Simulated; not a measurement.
# SiC2N4: where the electrons are, part 2 of 3

For SiC2N4 at its listed geometry, this session asks how the density differs from that of free atoms, which states sit where, where a hole goes, where an added electron goes, how the density follows a moved atom, how compression changes the bonding charge and how the functional moves the density.

DFT PBE, scalar-relativistic, plane waves, PAW. Earlier steps stand in the parts before.

## (6) Adding 0.5 electron a cell

A uniform background keeps the cell neutral, and the atoms stay fixed.

Contents of input.yaml:

```yaml
crystal:
  lattice:
    - [6.684378, 0.0, 0.0]
    - [0.0, 6.684378, 0.0]
    - [0.0, 0.0, 6.684378]
  atoms:
    - { symbol: Si, position: [0.5, 0.5, 0.5] }
    - { symbol: Si, position: [0.0, 0.0, 0.0] }
    - { symbol: C, position: [0.75, 0.25, 0.25] }
    - { symbol: C, position: [0.25, 0.25, 0.75] }
    - { symbol: C, position: [0.75, 0.75, 0.75] }
    - { symbol: C, position: [0.25, 0.75, 0.25] }
    - { symbol: "N", position: [0.145541, 0.854459, 0.145541] }
    - { symbol: "N", position: [0.645541, 0.645541, 0.645541] }
    - { symbol: "N", position: [0.854459, 0.854459, 0.854459] }
    - { symbol: "N", position: [0.354459, 0.645541, 0.354459] }
    - { symbol: "N", position: [0.354459, 0.354459, 0.645541] }
    - { symbol: "N", position: [0.645541, 0.354459, 0.354459] }
    - { symbol: "N", position: [0.145541, 0.145541, 0.854459] }
    - { symbol: "N", position: [0.854459, 0.145541, 0.145541] }
total_charge: -0.5
basis:
  ecutwfc: 500
  fft_grid_basis: typed
kpoints:
  mp_grid: { grid: [4, 4, 4] }
hamiltonian:
  xc: pbe
scf:
  occupations: { method: gaussian, width: 0.05 }
output:
  forces: true
  stress: true
  eigenvalues: true
  bader: true
  write_density: true
  volumetric_format: npy
```

Launch:

```
> dft run input.yaml --threads 4 --pin off --max-ram 8192MiB --backend cpu --events-out ev --progress --plain --runs-dir out
```

Output:

```text
Warning: RAYON_NUM_THREADS=4 ignored (pool sized by the plan → 4); use --threads N
Engine: dft, x86_64-unknown-linux-gnu
Pseudopotentials: kind: paw
Pseudopotential: Si, paw, valence charge 4, recommended cutoff 420 eV (normal), Si.paw
Pseudopotential: C, paw, valence charge 4, recommended cutoff 420 eV (normal), C.paw
Pseudopotential: N, paw, valence charge 5, recommended cutoff 420 eV (normal), N.paw
Functional definition: PBE
  parameter kappa = 0.804
  parameter beta = 0.06672455060314922
  exchange = pbe_x(kappa = kappa, mu = beta*pi^2/3)
  correlation = pbe_c(beta = beta)
Crystal: 14 atoms, lattice volume = 298.664 Å³
Basis set: ecut = 500 eV, 7521 PW (Γ), exchange–correlation on 100×100×100 points (8 copies of the dense FFT grid, shifted against one another)
Bands: 47, of which v1, the nominal top of the filled ones, is band 32 counted from 1 (31 counted from 0)
Symmetry: 48 space group operations
Space group: Pn-3m (ITA 224), of the structure as read, at distance tolerance 6.7e-5 Å
k-points: 10 of 64
Non-local potential: Si, projectors of the file, l = 0: 2, l = 1: 2, l = 2: 2
Non-local potential: C, projectors of the file, l = 0: 2, l = 1: 2, l = 2: 1
Non-local potential: N, projectors of the file, l = 0: 2, l = 1: 2, l = 2: 1
PAW form: soft (Blöchl's): semilocal exchange-correlation on the pseudo side does not see the compensation charge
PAW one-centre angular grid: Si, 110 points (default); XC on 64 Gauss nodes
PAW one-centre angular grid: C, 110 points (default); XC on 64 Gauss nodes
PAW one-centre angular grid: N, 110 points (default); XC on 64 Gauss nodes
Initial density: superposition of atomic densities (neutral atoms scaled as one to the charged cell's electrons: chi_scale 0, normalization atom), corrected by the library's trained network
Initial wavefunctions: pseudopotential atomic-orbital guess
Functional: x = pbe(κ = 0.804, μ = 0.2195149727645171), c = pbe(β = 0.06672455060314922)
SCF iter   1: F=—  HF=-5348.212520 eV  |F-HF|=—  |Δ(HF+E_count)|=         —  Δρ=1.15e-2  dr2=4.76e-1  ethr=1.77e-3  ⟨swp⟩=7.9  Hψ=2479  notcnv=0  defer=10
preconditioner: auto → LDOS  [insulator: Δε(μ)=0.048 eV  Ē_g=12.418 eV  σ=0.050 eV  W_gap=0.50  n_scr=56 (ndim 8)  ℏωp=16.1 eV  f_vac=0.395  D(μ)=7.53/eV (n_scr^D=56)  ε∞_Penn≈2.7  β→1.0]
SCF iter   2: F=—  HF=-5348.110504 eV  |F-HF|=—  |Δ(HF+E_count)|=   1.02e-1  Δρ=8.53e-3  dr2=1.56e-1  ethr=7.37e-4  ⟨swp⟩=2.2  Hψ=938  notcnv=0  defer=82
SCF iter   3: F=—  HF=-5348.076889 eV  |F-HF|=—  |Δ(HF+E_count)|=   3.36e-2  Δρ=1.34e-3  dr2=1.11e-2  ethr=2.43e-4  ⟨swp⟩=2.0  Hψ=776  notcnv=0  defer=52
automatic band count: iteration 3 solves 44 bands in place of 47: the levels show a gap, and the empty bands left out lie too high to hold charge; the band table lists the bands solved (type scf.n_extra_bands for more)
SCF iter   4: F=—  HF=-5348.075781 eV  |F-HF|=—  |Δ(HF+E_count)|=   1.11e-3  Δρ=9.41e-4  dr2=4.78e-3  ethr=1.72e-5  ⟨swp⟩=5.3  Hψ=1109  notcnv=0  defer=70
automatic band count: iteration 4 solves 47 bands in place of 44: the levels no longer show a gap clear of their residuals, so the SCF keeps every band
SCF iter   5: F=—  HF=-5348.075028 eV  |F-HF|=—  |Δ(HF+E_count)|=   7.53e-4  Δρ=3.02e-4  dr2=5.15e-4  ethr=7.41e-6  ⟨swp⟩=2.3  Hψ=858  notcnv=0  defer=77
SCF iter   6: F=—  HF=-5348.074918 eV  |F-HF|=—  |Δ(HF+E_count)|=   1.10e-4  Δρ=3.75e-5  dr2=5.96e-6  ethr=7.98e-7  ⟨swp⟩=2.0  Hψ=619  notcnv=0  defer=77
SCF iter   7: F=—  HF=-5348.074328 eV  |F-HF|=—  |Δ(HF+E_count)|=   5.90e-4  Δρ=6.10e-6  dr2=1.28e-7  ethr=9.24e-9  ⟨swp⟩=2.2  Hψ=701  notcnv=0  defer=77
SCF iter   8: F=-5348.074328 eV  HF=-5348.074328 eV  |F-HF|=2.42e-9  |Δ(HF+E_count)|=   5.55e-8  Δρ=1.04e-6  dr2=4.67e-9  ethr=1.55e-10  ⟨swp⟩=13.7  Hψ=2932  notcnv=0
SCF 1 converged in 8 iterations: F = -5348.074328 eV  dr2 = 4.67e-9
SCF converged after 8 iterations
Free energy (F): -5348.074328 eV
Harris-Foulkes:  -5348.074328 eV  (|F-HF|=2.42e-9)
Internal energy: -5348.063784 eV  (E = F + TS)
E sigma→0 (E₀):  -5348.069056 eV
Entropy (-TS):   -0.010544 eV (-0.753 meV/atom)
Fermi energy:    3.571806 eV
--- Per-component energies (eV) ---
  E_band       = -544.695839
  E_kinetic    = 1509.898681
  E_local      = -5019.129337  (includes V_loc(G=0)·N_el)
  E_nonlocal   = 530.394540
  E_hartree    = 1780.250866
  E_xc         = -775.855733
  E_vxc        = -931.656208  (∫ρ·V_xc dr)
  E_paw        = -2449.602975  (= ΣΔE_a)
  E_vpaw       = -194.703577  (= ΣTr[D̂ρ^β])
  E_aug_tail   = 0.000182  (compensation charges beyond the density's cutoff)
  E_ewald      = -924.020008
  E_smearing   = -0.010544  (= −TS)
  E_closure    = 0.000000  (closes the sum)
  E_deformation_potential = -3.129453  (in the stress; not in F)
  Σ components = -5348.074328   (vs F -5348.074328, Δ=0.00e0)
--- Forces (eV/Å), atoms counted from 1 ---
  atom   1  Si     0.00000000     0.00000000     0.00000000
  atom   2  Si     0.00000000     0.00000000     0.00000000
  atom   3  C      0.00000000     0.00000000     0.00000000
  atom   4  C      0.00000000    -0.00000000     0.00000000
  atom   5  C      0.00000000    -0.00000000    -0.00000000
  atom   6  C      0.00000000    -0.00000000    -0.00000000
  atom   7  N     -0.14812981     0.14812981    -0.14812981
  atom   8  N     -0.14812981    -0.14812981    -0.14812981
  atom   9  N      0.14812981     0.14812981     0.14812981
  atom  10  N      0.14812981    -0.14812981     0.14812981
  atom  11  N      0.14812981     0.14812981    -0.14812981
  atom  12  N     -0.14812981     0.14812981     0.14812981
  atom  13  N     -0.14812981    -0.14812981     0.14812981
  atom  14  N      0.14812981    -0.14812981    -0.14812981
  max |Σ_I F_I| component: 2.22e-16 eV/Å
--- Stress (GPa, compression-positive) ---
        0.600842       0.000000       0.000000
       -0.000000       0.600842       0.000000
        0.000000       0.000000       0.600842
  P = ⅓ Tr σ = 0.6008 GPa (6.008 kbar)
--- Band table (eV; the first three rows and the last of 10) ---
  k-point 0: bands = ["-18.9860", "-18.5837", "-18.5837", "-18.5837", "-17.5611", "-16.8020", "-16.8020", "-16.8020", "-12.3267", "-11.1444", "-8.9491", "-8.9491", "-8.9491", "-8.0141", "-8.0141", "-8.0141", "-5.5796", "-5.5796", "-5.2764", "-5.2764", "-5.2764", "-4.9576", "-4.9576", "-4.9576", "-2.4564", "-2.4564", "-2.4564", "-2.2479", "-2.2479", "-0.7437", "-0.7437", "-0.7437", "3.5171", "3.6854", "3.6854", "3.6854", "4.6882", "4.6882", "6.6437", "6.6437", "6.6437", "6.7084", "6.7084", "6.7084", "7.1445", "7.1641", "7.1641"]
  k-point 1: bands = ["-18.9427", "-18.6678", "-18.5836", "-18.5836", "-17.4311", "-16.9051", "-16.8020", "-16.8020", "-12.1761", "-11.3584", "-8.9589", "-8.9589", "-8.7624", "-8.1181", "-7.9953", "-7.9953", "-5.5461", "-5.5071", "-5.3327", "-5.2718", "-5.2718", "-5.0749", "-5.0133", "-5.0133", "-2.4123", "-2.2681", "-2.2681", "-2.2630", "-2.0267", "-0.9793", "-0.9494", "-0.9494", "3.6414", "3.9352", "3.9352", "3.9403", "4.4515", "4.9942", "5.7259", "6.1535", "6.1535", "6.4070", "7.0054", "7.0054", "7.2852", "7.3248", "7.7237"]
  k-point 2: bands = ["-18.8230", "-18.8230", "-18.5835", "-18.5835", "-17.1573", "-17.1573", "-16.8021", "-16.8021", "-11.7946", "-11.7946", "-8.9684", "-8.9684", "-8.4035", "-8.4035", "-7.9766", "-7.9766", "-5.4507", "-5.4507", "-5.3118", "-5.3118", "-5.2644", "-5.2644", "-5.0693", "-5.0693", "-2.3233", "-2.3233", "-2.0091", "-2.0091", "-1.5102", "-1.5102", "-1.2248", "-1.2248", "3.9931", "3.9931", "4.2601", "4.2601", "4.6682", "4.6682", "5.7027", "5.7027", "5.7250", "5.7250", "7.2761", "7.2761", "7.6494", "7.6494", "7.7812"]
  k-point 9: bands = ["-18.9723", "-18.5880", "-18.5880", "-18.5880", "-17.5645", "-16.8017", "-16.8017", "-16.8017", "-12.3243", "-11.1464", "-8.9464", "-8.9464", "-8.9464", "-8.0287", "-8.0287", "-8.0287", "-5.4310", "-5.4310", "-5.4310", "-5.4176", "-5.4176", "-4.9095", "-4.9095", "-4.9095", "-2.3737", "-2.3737", "-2.3737", "-2.2630", "-2.2630", "-0.7652", "-0.7652", "-0.7652", "3.5731", "3.5731", "3.5731", "4.7077", "4.7077", "5.7386", "5.7386", "5.7386", "6.4056", "6.4056", "6.4056", "6.7325", "6.7325", "6.7325", "6.7863"]
--- Bader charges: 14 sites ---
  site symbol  charge [e]  shift [e]
     0     Si      3.2242     0.0117
     1     Si      3.2242     0.0117
     2      C      1.8070     0.0118
     3      C      1.8070     0.0118
     4      C      1.8070     0.0118
     5      C      1.8070     0.0118
     6      N     -1.7721     0.0088
     7      N     -1.7720     0.0088
     8      N     -1.7721     0.0088
     9      N     -1.7721     0.0088
    10      N     -1.7720     0.0088
    11      N     -1.7721     0.0088
    12      N     -1.7720     0.0088
    13      N     -1.7721     0.0088
  estimated error of the sums over rays = 5.9e-4 e
```

Run time: 46 s. Hardware: 4 threads of Intel Xeon Platinum 8488C (Sapphire Rapids), shared host; peak memory 0.86 GiB.

Change of density for each electron added.

Density after less before, for each carrier, in a lattice plane of the grid's cell (edges 6.68 and 6.68 Å, at 0.146 of the third edge), which holds N.

Values in 10⁻³ per Å³, 12 rows by 12 columns:
```
 8.71  3.64  8.15  2.65  2.61  1.61  0.84  0.82  1.49  3.76  9.11 14.66
 8.72  8.15  1.39 -0.61  7.26  3.28  1.14  0.86  1.31  2.76  5.82  9.11
 4.09  2.65 -0.61 10.67 14.29  4.24  1.35  0.98  1.15  1.72  2.76  3.76
 1.70  2.61  7.26 14.29  8.42  2.79  1.42  1.19  1.12  1.15  1.31  1.49
 0.93  1.61  3.28  4.24  2.79  1.78  1.46  1.35  1.19  0.98  0.86  0.82
 0.70  0.84  1.14  1.35  1.42  1.46  1.43  1.46  1.42  1.35  1.14  0.84
 0.93  0.82  0.86  0.98  1.19  1.35  1.46  1.78  2.79  4.24  3.28  1.61
 1.70  1.49  1.31  1.15  1.12  1.19  1.42  2.79  8.42 14.29  7.26  2.61
 4.09  3.76  2.76  1.72  1.15  0.98  1.35  4.24 14.29 10.67 -0.61  2.65
 8.72  9.11  5.82  2.76  1.31  0.86  1.14  3.28  7.26 -0.61  1.39  8.15
 8.71 14.66  9.11  3.76  1.49  0.82  0.84  1.61  2.61  2.65  8.15  3.64
 6.55  8.71  8.72  4.09  1.70  0.93  0.70  0.93  1.70  4.09  8.72  8.71
```
Columns run along the first of these edges and rows up along the second, over one cell in 12 and 12 even steps from the bottom left corner. Atoms in the plane (fractional): N at (0.15, 0.85), N at (0.85, 0.15).

> Describe the change of density.

In space (atomic cells sized by Bader volumes, not orbital character) the change of density that the added electron brings, screening included, divides as N about 80 %, C about 15 % and Si little; this need not match the band edge's orbital character.
Outside the cores it is densest at the edge of the C core regions.
There is almost no counter-flow of charge.

## (7) Moving N14 by 0.05 Å

The shift is (-0.011, 0.011, -0.048) Å; all periodic copies of the atom move with it.

Contents of input.yaml:

```yaml
crystal:
  lattice:
    - [6.684378, 0.0, 0.0]
    - [0.0, 6.684378, 0.0]
    - [0.0, 0.0, 6.684378]
  atoms:
    - { symbol: Si, position: [0.5, 0.5, 0.5] }
    - { symbol: Si, position: [0.0, 0.0, 0.0] }
    - { symbol: C, position: [0.75, 0.25, 0.25] }
    - { symbol: C, position: [0.25, 0.25, 0.75] }
    - { symbol: C, position: [0.75, 0.75, 0.75] }
    - { symbol: C, position: [0.25, 0.75, 0.25] }
    - { symbol: "N", position: [0.145541, 0.854459, 0.145541] }
    - { symbol: "N", position: [0.645541, 0.645541, 0.645541] }
    - { symbol: "N", position: [0.854459, 0.854459, 0.854459] }
    - { symbol: "N", position: [0.354459, 0.645541, 0.354459] }
    - { symbol: "N", position: [0.354459, 0.354459, 0.645541] }
    - { symbol: "N", position: [0.645541, 0.354459, 0.354459] }
    - { symbol: "N", position: [0.145541, 0.145541, 0.854459] }
    - { symbol: "N", position: [0.8528913081, 0.1472206421, 0.1384224712] }
basis:
  ecutwfc: 500
  fft_grid_basis: typed
kpoints:
  mp_grid: { grid: [4, 4, 4] }
hamiltonian:
  xc: pbe
scf:
  occupations: { method: gaussian, width: 0.05 }
output:
  forces: true
  stress: true
  eigenvalues: true
  bader: true
  write_density: true
  volumetric_format: npy
```

Launch:

```
> dft run input.yaml --threads 4 --pin off --max-ram 8192MiB --backend cpu --events-out ev --progress --plain --runs-dir out
```

Output (excerpt; [...] marks lines left out):

```text
Warning: RAYON_NUM_THREADS=4 ignored (pool sized by the plan → 4); use --threads N
[...]
[... 5 set-up lines as earlier in the session ...]
[...]
Crystal: 14 atoms, lattice volume = 298.664 Å³
[...]
     0     Si      3.2452     0.0116
     1     Si      3.2472     0.0113
     2      C      1.8255     0.0133
     3      C      1.8565     0.0117
     4      C      1.8566     0.0117
     5      C      1.8573     0.0117
     6      N     -1.7401     0.0088
     7      N     -1.7420     0.0088
     8      N     -1.7368     0.0087
     9      N     -1.7400     0.0088
    10      N     -1.7421     0.0088
    11      N     -1.7313     0.0088
    12      N     -1.7367     0.0087
    13      N     -1.7192     0.0100
  estimated error of the sums over rays = 7.4e-4 e
```

Run time: 62 s. Hardware: 4 threads of Intel Xeon Platinum 8488C (Sapphire Rapids), shared host; peak memory 0.98 GiB.

Change of the density less the rigid motion of the neutral atom's own density.

About 0.06 e is rearranged in the cell. 

The force on it changes by 0.68 eV/Å along the move, against it: a stiffness of about 14 eV/Å² for this sublattice shift.

[end of part 2 of 3]
